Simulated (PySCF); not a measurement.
# O3Si3: levels of theory, part 3 of 4

Aim: for O3Si3, compare levels of theory; the runs are relaxation and vibrations and intensities.

PySCF 2.14.0; relaxation, pbe, def2-tzvp, and further levels as typed in the inputs.

## (4) Relaxation: relaxation, b3lyp, def2-tzvp

The input, run.py:

```python
from pyscf import gto, dft
from pyscf.geomopt.geometric_solver import optimize
mol = gto.M(atom="mol.xyz", basis="def2-tzvp", verbose=4)
mf = dft.RKS(mol, xc="b3lyp").density_fit().run(conv_tol=1e-9)
m = optimize(mf, maxsteps=60)
print("optimised structure (A):")
for k in range(m.natm): print(m.atom_symbol(k), *(f"{x:.8f}" for x in m.atom_coords(unit="A")[k]))
```

On the command line:

```bash
$ python run.py
```

Standard output:

```text
[INPUT] num. atoms = 6
[INPUT] num. electrons = 66
[INPUT] charge = 0
[INPUT] spin (= nelec alpha-beta = 2S) = 0
[INPUT] symmetry False subgroup None
[INPUT] Mole.unit = angstrom
[INPUT] Symbol           X                Y                Z      unit          X                Y                Z       unit  Magmom
[INPUT]  1 Si     1.734901000000   0.039522000000  -0.024882000000 AA    3.278487743234   0.074685755895  -0.047020165431 Bohr   0.0
[INPUT]  2 O      0.847472000000   1.473488000000  -0.048382000000 AA    1.601489978237   2.784488767833  -0.091428729359 Bohr   0.0
[INPUT]  3 Si    -0.878476000000   1.469086000000   0.022480000000 AA   -1.660079047003   2.776170193433   0.042481043280 Bohr   0.0
[INPUT]  4 O     -1.722638000000  -0.032466000000   0.012934000000 AA   -3.255314031769  -0.061351848360   0.024441717695 Bohr   0.0
[INPUT]  5 Si    -0.867125000000  -1.524427000000  -0.011933000000 AA   -1.638628765763  -2.880749526892  -0.022550101844 Bohr   0.0
[INPUT]  6 O      0.848228000000  -1.507041000000   0.000594000000 AA    1.602918611188  -2.847894748491   0.001122497318 Bohr   0.0

nuclear repulsion = 395.408552560977
number of shells = 72
number of NR pGTOs = 327
number of NR cGTOs = 204
basis = def2-tzvp
ecp = {}

******** <class 'pyscf.df.df_jk.DFRKS'> ********
method = DFRKS
initial guess = minao
damping factor = 0
level_shift factor = 0
DIIS = <class 'pyscf.scf.diis.CDIIS'>
diis_start_cycle = 1
diis_space = 8
diis_damp = 0
SCF conv_tol = 1e-09
SCF conv_tol_grad = None
SCF max_cycles = 50
direct_scf = False
XC library pyscf.dft.libxc version 7.0.0
    S. Lehtola, C. Steigemann, M. J.T. Oliveira, and M. A.L. Marques.,  SoftwareX 7, 1–5 (2018)
XC functionals = b3lyp
    P. J. Stephens, F. J. Devlin, C. F. Chabalowski, and M. J. Frisch.,  J. Phys. Chem. 98, 11623 (1994)
radial grids:
    Treutler-Ahlrichs [JCP 102, 346 (1995); DOI:10.1063/1.469408] (M4) radial grids

becke partition: Becke, JCP 88, 2547 (1988); DOI:10.1063/1.454033
pruning grids: <function nwchem_prune at 0xe551ad294220>
grids dens level: 3
symmetrized grids: False
atomic radii adjust function: <function treutler_atomic_radii_adjust at 0xe551ad294860>
small_rho_cutoff = 0
Set gradient conv threshold to 3.16228e-05
Initial guess from minao.
tot grids = 99792
******** <class 'pyscf.df.df.DF'> ********
auxbasis = def2-tzvp-jkfit
init E= -1094.88801387585
  HOMO = -0.246419563228312  LUMO = -0.0979692574480896  gap/eV = 4.03954
cycle= 1 E= -1094.09635373173  delta_E= 0.792  |g|= 1.47  |ddm|= 2.33
  HOMO = -0.169001357330652  LUMO = -0.0730860605313601  gap/eV = 2.60999
cycle= 2 E= -1092.46136220135  delta_E= 1.63  |g|= 3.12  |ddm|= 2.16
  HOMO = -0.249468431796234  LUMO = -0.0991381967068403  gap/eV = 4.09069
cycle= 3 E= -1094.47914502012  delta_E= -2.02  |g|= 0.189  |ddm|= 1.64
  HOMO = -0.238361936800635  LUMO = -0.0923797978662016  gap/eV = 3.97238
cycle= 4 E= -1094.47840030216  delta_E= 0.000745  |g|= 0.216  |ddm|= 0.237
  HOMO = -0.242625205967844  LUMO = -0.0923045548785169  gap/eV = 4.09043
cycle= 5 E= -1094.48700987115  delta_E= -0.00861  |g|= 0.0365  |ddm|= 0.11
  HOMO = -0.244026799327654  LUMO = -0.0935840477388593  gap/eV = 4.09376
cycle= 6 E= -1094.48727955234  delta_E= -0.00027  |g|= 0.006  |ddm|= 0.029
  HOMO = -0.243702795958412  LUMO = -0.0933756869720074  gap/eV = 4.09061
cycle= 7 E= -1094.4872807551  delta_E= -1.2e-06  |g|= 0.00596  |ddm|= 0.00596
  HOMO = -0.243735270080299  LUMO = -0.0933380538725407  gap/eV = 4.09252
cycle= 8 E= -1094.4872873506  delta_E= -6.6e-06  |g|= 0.000554  |ddm|= 0.003
  HOMO = -0.243789925392832  LUMO = -0.0933626083345588  gap/eV = 4.09334
cycle= 9 E= -1094.48728741371  delta_E= -6.31e-08  |g|= 9.56e-05  |ddm|= 0.000494
  HOMO = -0.243783557166596  LUMO = -0.0933706390650131  gap/eV = 4.09294
cycle= 10 E= -1094.48728741565  delta_E= -1.94e-09  |g|= 3.73e-05  |ddm|= 0.000129
  HOMO = -0.243784675476158  LUMO = -0.0933681177365086  gap/eV = 4.09304
cycle= 11 E= -1094.48728741603  delta_E= -3.84e-10  |g|= 7.93e-06  |ddm|= 4.91e-05
  HOMO = -0.243784304602386  LUMO = -0.0933682956283364  gap/eV = 4.09303
Extra cycle  E= -1094.48728741601  delta_E= 1.98e-11  |g|= 1.27e-05  |ddm|= 2.02e-05
converged SCF energy = -1094.48728741601
Create scanner for <class 'pyscf.df.grad.rks.Gradients'>
Create scanner for <class 'pyscf.df.df_jk.DFRKS'>

Geometry optimization cycle 1
Cartesian coordinates (Angstrom)
 Atom        New coordinates             dX        dY        dZ
  Si   1.734901   0.039522  -0.024882    0.000000  0.000000  0.000000
   O   0.847472   1.473488  -0.048382    0.000000  0.000000  0.000000
  Si  -0.878476   1.469086   0.022480    0.000000 -0.000000  0.000000
   O  -1.722638  -0.032466   0.012934    0.000000  0.000000  0.000000
  Si  -0.867125  -1.524427  -0.011933    0.000000  0.000000  0.000000
   O   0.848228  -1.507041   0.000594    0.000000  0.000000  0.000000

WARN: Mole.unit (angstrom) is changed to Bohr

New geometry
   1 Si     1.734901000000   0.039522000000  -0.024882000000 AA    3.278487743234   0.074685755895  -0.047020165431 Bohr
   2 O      0.847472000000   1.473488000000  -0.048382000000 AA    1.601489978237   2.784488767833  -0.091428729359 Bohr
   3 Si    -0.878476000000   1.469086000000   0.022480000000 AA   -1.660079047003   2.776170193433   0.042481043280 Bohr
   4 O     -1.722638000000  -0.032466000000   0.012934000000 AA   -3.255314031769  -0.061351848360   0.024441717695 Bohr
   5 Si    -0.867125000000  -1.524427000000  -0.011933000000 AA   -1.638628765763  -2.880749526892  -0.022550101844 Bohr
   6 O      0.848228000000  -1.507041000000   0.000594000000 AA    1.602918611188  -2.847894748491   0.001122497318 Bohr

******** <class 'pyscf.scf.hf.DFRKS_Scanner'> ********
method = DFRKS_Scanner
initial guess = minao
damping factor = 0
level_shift factor = 0
DIIS = <class 'pyscf.scf.diis.CDIIS'>
diis_start_cycle = 1
diis_space = 8
diis_damp = 0
SCF conv_tol = 1e-09
SCF conv_tol_grad = None
SCF max_cycles = 50
direct_scf = False
XC library pyscf.dft.libxc version 7.0.0
    S. Lehtola, C. Steigemann, M. J.T. Oliveira, and M. A.L. Marques.,  SoftwareX 7, 1–5 (2018)
XC functionals = b3lyp
    P. J. Stephens, F. J. Devlin, C. F. Chabalowski, and M. J. Frisch.,  J. Phys. Chem. 98, 11623 (1994)
radial grids:
    Treutler-Ahlrichs [JCP 102, 346 (1995); DOI:10.1063/1.469408] (M4) radial grids

becke partition: Becke, JCP 88, 2547 (1988); DOI:10.1063/1.454033
pruning grids: <function nwchem_prune at 0xe551ad294220>
grids dens level: 3
symmetrized grids: False
atomic radii adjust function: <function treutler_atomic_radii_adjust at 0xe551ad294860>
small_rho_cutoff = 0
Set gradient conv threshold to 3.16228e-05
tot grids = 99792
******** <class 'pyscf.df.df.DF'> ********
auxbasis = def2-tzvp-jkfit
init E= -1094.48728741601
  HOMO = -0.243784975827639  LUMO = -0.0933682774351924  gap/eV = 4.09305
cycle= 1 E= -1094.48728741593  delta_E= 8.82e-11  |g|= 2.42e-05  |ddm|= 2.81e-05
  HOMO = -0.243783544866818  LUMO = -0.0933682208468043  gap/eV = 4.09301
Extra cycle  E= -1094.48728741553  delta_E= 3.98e-10  |g|= 5.17e-05  |ddm|= 4.56e-05
converged SCF energy = -1094.48728741553

******** <class 'pyscf.grad.rhf.Gradients_Scanner'> for <class 'pyscf.scf.hf.DFRKS_Scanner'> ********
unit = Eh/Bohr
grid_response = False
--------------- DFRKS_Scanner gradients ---------------
         x                y                z
0 Si    -0.0279898347     0.0210133766     0.0001805949
1 O     0.0321764925     0.0431528544    -0.0012641412
2 Si     0.0203048082    -0.0258812881    -0.0004209810
3 O    -0.0594706783    -0.0057086511     0.0007231132
4 Si     0.0112723390     0.0306133505     0.0002035720
5 O     0.0235204705    -0.0632431278     0.0005992802
----------------------------------------------
cycle 1: E = -1094.48728742  dE = -1094.49  norm(grad) = 0.119974

Geometry optimization cycle 2
Cartesian coordinates (Angstrom)
 Atom        New coordinates             dX        dY        dZ
  Si   1.783796   0.019283  -0.025635    0.048895 -0.020239 -0.000753
   O   0.786818   1.374264  -0.048855   -0.060654 -0.099224 -0.000473
[... 538 lines left out ...]
cycle= 4 E= -1094.53425128372  delta_E= -2.14e-08  |g|= 0.000142  |ddm|= 0.000228
  HOMO = -0.253448985328605  LUMO = -0.0828780053113892  gap/eV = 4.64147
cycle= 5 E= -1094.53425128757  delta_E= -3.85e-09  |g|= 4.56e-05  |ddm|= 0.000109
  HOMO = -0.253449687244994  LUMO = -0.0828778404633056  gap/eV = 4.64150
cycle= 6 E= -1094.53425128799  delta_E= -4.23e-10  |g|= 1.77e-05  |ddm|= 3.98e-05
  HOMO = -0.253448499456045  LUMO = -0.0828774152342212  gap/eV = 4.64148
Extra cycle  E= -1094.53425128784  delta_E= 1.5e-10  |g|= 3.43e-05  |ddm|= 2.61e-05
converged SCF energy = -1094.53425128784

******** <class 'pyscf.grad.rhf.Gradients_Scanner'> for <class 'pyscf.scf.hf.DFRKS_Scanner'> ********
unit = Eh/Bohr
grid_response = False
--------------- DFRKS_Scanner gradients ---------------
         x                y                z
0 Si     0.0000318121    -0.0002705370    -0.0000119119
1 O    -0.0002583225     0.0001682099    -0.0000293561
2 Si     0.0002024469     0.0000944208     0.0000135695
3 O     0.0000474743    -0.0002708099     0.0000065706
4 Si    -0.0001792462     0.0001217953    -0.0000446523
5 O     0.0002162365     0.0001813790     0.0000279721
----------------------------------------------
cycle 8: E = -1094.53425129  dE = -1.64013e-06  norm(grad) = 0.000652186

Geometry optimization cycle 9
Cartesian coordinates (Angstrom)
 Atom        New coordinates             dX        dY        dZ
  Si   1.792472   0.001629  -0.028374   -0.001443 -0.000507  0.000690
   O   0.725920   1.291554  -0.017484   -0.001200 -0.000588  0.002846
  Si  -0.928786   1.537601   0.002464   -0.001572 -0.000561 -0.001282
   O  -1.512324  -0.031005   0.013399   -0.001711 -0.000335  0.000701
  Si  -0.898185  -1.587234   0.008523   -0.001428 -0.000604  0.002982
   O   0.751976  -1.308569  -0.011487   -0.001535 -0.001013 -0.000589
New geometry
   1 Si     1.792471677783   0.001628659005  -0.028373536238 AA    3.387280557050   0.003077719470  -0.053618212675 Bohr
   2 O      0.725919667933   1.291553891669  -0.017484104684 AA    1.371789360828   2.440683130371  -0.033040169385 Bohr
   3 Si    -0.928785695427   1.537600767663   0.002463717240 AA   -1.755150592771   2.905644339804   0.004655750831 Bohr
   4 O     -1.512324051592  -0.031004594270   0.013398927597 AA   -2.857878269102  -0.058590191774   0.025320303522 Bohr
   5 Si    -0.898185175870  -1.587233711262   0.008523138080 AA   -1.697323991538  -2.999437009962   0.016106396693 Bohr
   6 O      0.751975848692  -1.308569214762  -0.011486513761 AA    1.421028406316  -2.472837430937  -0.021706365134 Bohr

******** <class 'pyscf.scf.hf.DFRKS_Scanner'> ********
method = DFRKS_Scanner
initial guess = minao
damping factor = 0
level_shift factor = 0
DIIS = <class 'pyscf.scf.diis.CDIIS'>
diis_start_cycle = 1
diis_space = 8
diis_damp = 0
SCF conv_tol = 1e-09
SCF conv_tol_grad = None
SCF max_cycles = 50
direct_scf = False
XC library pyscf.dft.libxc version 7.0.0
    S. Lehtola, C. Steigemann, M. J.T. Oliveira, and M. A.L. Marques.,  SoftwareX 7, 1–5 (2018)
XC functionals = b3lyp
    P. J. Stephens, F. J. Devlin, C. F. Chabalowski, and M. J. Frisch.,  J. Phys. Chem. 98, 11623 (1994)
radial grids:
    Treutler-Ahlrichs [JCP 102, 346 (1995); DOI:10.1063/1.469408] (M4) radial grids

becke partition: Becke, JCP 88, 2547 (1988); DOI:10.1063/1.454033
pruning grids: <function nwchem_prune at 0xe551ad294220>
grids dens level: 3
symmetrized grids: False
atomic radii adjust function: <function treutler_atomic_radii_adjust at 0xe551ad294860>
small_rho_cutoff = 0
Set gradient conv threshold to 3.16228e-05
tot grids = 99792
******** <class 'pyscf.df.df.DF'> ********
auxbasis = def2-tzvp-jkfit
init E= -1094.53414865555
  HOMO = -0.253496651441107  LUMO = -0.0829332195378057  gap/eV = 4.64127
cycle= 1 E= -1094.5342517038  delta_E= -0.000103  |g|= 0.000638  |ddm|= 0.00569
  HOMO = -0.253442735485811  LUMO = -0.082881027322528  gap/eV = 4.64122
cycle= 2 E= -1094.53425182728  delta_E= -1.23e-07  |g|= 0.000415  |ddm|= 0.000934
  HOMO = -0.253458611441595  LUMO = -0.0828920758093359  gap/eV = 4.64135
cycle= 3 E= -1094.53425186589  delta_E= -3.86e-08  |g|= 0.000217  |ddm|= 0.0005
  HOMO = -0.25345351736236  LUMO = -0.0828900000671999  gap/eV = 4.64127
cycle= 4 E= -1094.53425187373  delta_E= -7.84e-09  |g|= 7.79e-05  |ddm|= 0.000131
  HOMO = -0.253454646485198  LUMO = -0.0828902207638225  gap/eV = 4.64129
cycle= 5 E= -1094.53425187493  delta_E= -1.2e-09  |g|= 2.38e-05  |ddm|= 6.12e-05
  HOMO = -0.253454577732098  LUMO = -0.0828902493817717  gap/eV = 4.64129
cycle= 6 E= -1094.53425187503  delta_E= -9.73e-11  |g|= 1.18e-05  |ddm|= 2.06e-05
  HOMO = -0.25345437055808  LUMO = -0.0828899836803132  gap/eV = 4.64129
Extra cycle  E= -1094.53425187496  delta_E= 7.28e-11  |g|= 2.41e-05  |ddm|= 1.72e-05
converged SCF energy = -1094.53425187496

******** <class 'pyscf.grad.rhf.Gradients_Scanner'> for <class 'pyscf.scf.hf.DFRKS_Scanner'> ********
unit = Eh/Bohr
grid_response = False
--------------- DFRKS_Scanner gradients ---------------
         x                y                z
0 Si     0.0000726316    -0.0001219346    -0.0000223933
1 O    -0.0001199719     0.0001571579     0.0000094371
2 Si     0.0001109266     0.0000724975    -0.0000174205
3 O    -0.0000328970    -0.0001530166     0.0000101307
4 Si    -0.0001131244     0.0000571829    -0.0000222738
5 O     0.0001427108     0.0000129345     0.0000040500
----------------------------------------------
cycle 9: E = -1094.53425187  dE = -5.87119e-07  norm(grad) = 0.000373366

Geometry optimization cycle 10
Cartesian coordinates (Angstrom)
 Atom        New coordinates             dX        dY        dZ
  Si   1.790870   0.001049  -0.027347   -0.001601 -0.000580  0.001026
   O   0.724544   1.290692  -0.015719   -0.001376 -0.000862  0.001765
  Si  -0.930427   1.536967   0.002344   -0.001641 -0.000634 -0.000120
   O  -1.513913  -0.031354   0.014162   -0.001589 -0.000350  0.000763
  Si  -0.899684  -1.587876   0.010657   -0.001498 -0.000643  0.002134
   O   0.750202  -1.309382  -0.011161   -0.001774 -0.000812  0.000325
New geometry
   1 Si     1.790870306197   0.001049023206  -0.027347188010 AA    3.384254403329   0.001982366557  -0.051678695617 Bohr
   2 O      0.724543938278   1.290692251534  -0.015719048220 AA    1.369189608560   2.439054866498  -0.029704696075 Bohr
   3 Si    -0.930426689292   1.536966698053   0.002343799175 AA   -1.758251621748   2.904446121898   0.004429138532 Bohr
   4 O     -1.513912831511  -0.031354498379   0.014161962366 AA   -2.860880628021  -0.059251414710   0.026762230259 Bohr
   5 Si    -0.899683669415  -1.587876471111   0.010656805847 AA   -1.700155733939  -3.000651650041   0.020138444414 Bohr
   6 O      0.750201958343  -1.309381503560  -0.011161220618 AA    1.417676239380  -2.474372434299  -0.021091650184 Bohr

******** <class 'pyscf.scf.hf.DFRKS_Scanner'> ********
method = DFRKS_Scanner
initial guess = minao
damping factor = 0
level_shift factor = 0
DIIS = <class 'pyscf.scf.diis.CDIIS'>
diis_start_cycle = 1
diis_space = 8
diis_damp = 0
SCF conv_tol = 1e-09
SCF conv_tol_grad = None
SCF max_cycles = 50
direct_scf = False
XC library pyscf.dft.libxc version 7.0.0
    S. Lehtola, C. Steigemann, M. J.T. Oliveira, and M. A.L. Marques.,  SoftwareX 7, 1–5 (2018)
XC functionals = b3lyp
    P. J. Stephens, F. J. Devlin, C. F. Chabalowski, and M. J. Frisch.,  J. Phys. Chem. 98, 11623 (1994)
radial grids:
    Treutler-Ahlrichs [JCP 102, 346 (1995); DOI:10.1063/1.469408] (M4) radial grids

becke partition: Becke, JCP 88, 2547 (1988); DOI:10.1063/1.454033
pruning grids: <function nwchem_prune at 0xe551ad294220>
grids dens level: 3
symmetrized grids: False
atomic radii adjust function: <function treutler_atomic_radii_adjust at 0xe551ad294860>
small_rho_cutoff = 0
Set gradient conv threshold to 3.16228e-05
tot grids = 99792
******** <class 'pyscf.df.df.DF'> ********
auxbasis = def2-tzvp-jkfit
init E= -1094.53425734328
  HOMO = -0.253452741718178  LUMO = -0.0828852196625175  gap/eV = 4.64138
cycle= 1 E= -1094.53425195992  delta_E= 5.38e-06  |g|= 0.000355  |ddm|= 0.00291
  HOMO = -0.253451499944164  LUMO = -0.0828882009557826  gap/eV = 4.64126
cycle= 2 E= -1094.53425199647  delta_E= -3.65e-08  |g|= 0.0002  |ddm|= 0.000479
  HOMO = -0.253454058384657  LUMO = -0.0828876774236631  gap/eV = 4.64135
cycle= 3 E= -1094.53425200667  delta_E= -1.02e-08  |g|= 5.97e-05  |ddm|= 0.00024
  HOMO = -0.253452731614745  LUMO = -0.0828871157857773  gap/eV = 4.64133
cycle= 4 E= -1094.53425200712  delta_E= -4.44e-10  |g|= 4.8e-05  |ddm|= 5.54e-05
  HOMO = -0.253453162163928  LUMO = -0.0828875088003225  gap/eV = 4.64133
cycle= 5 E= -1094.53425200753  delta_E= -4.14e-10  |g|= 9.38e-06  |ddm|= 2.74e-05
  HOMO = -0.253453328778421  LUMO = -0.0828874319192244  gap/eV = 4.64133
Extra cycle  E= -1094.53425200748  delta_E= 4.55e-11  |g|= 1.74e-05  |ddm|= 1.79e-05
converged SCF energy = -1094.53425200748

******** <class 'pyscf.grad.rhf.Gradients_Scanner'> for <class 'pyscf.scf.hf.DFRKS_Scanner'> ********
unit = Eh/Bohr
grid_response = False
--------------- DFRKS_Scanner gradients ---------------
         x                y                z
0 Si     0.0000476495     0.0000147945    -0.0000217983
1 O     0.0000103759     0.0000568666     0.0000225007
2 Si     0.0000160752     0.0000251582    -0.0000265650
3 O    -0.0000371404    -0.0000106723     0.0000063051
4 Si    -0.0000092046    -0.0000031610    -0.0000075375
5 O     0.0000324747    -0.0000579227    -0.0000112762
----------------------------------------------
cycle 10: E = -1094.53425201  dE = -1.32525e-07  norm(grad) = 0.000120957
optimised structure (A):
Si 1.79087031 0.00104902 -0.02734719
O 0.72454394 1.29069225 -0.01571905
Si -0.93042669 1.53696670 0.00234380
O -1.51391283 -0.03135450 0.01416196
Si -0.89968367 -1.58787647 0.01065681
O 0.75020196 -1.30938150 -0.01116122
```

It took 4.9 min on 2 threads of Arm Neoverse V1, shared host.

[end of part 3 of 4]
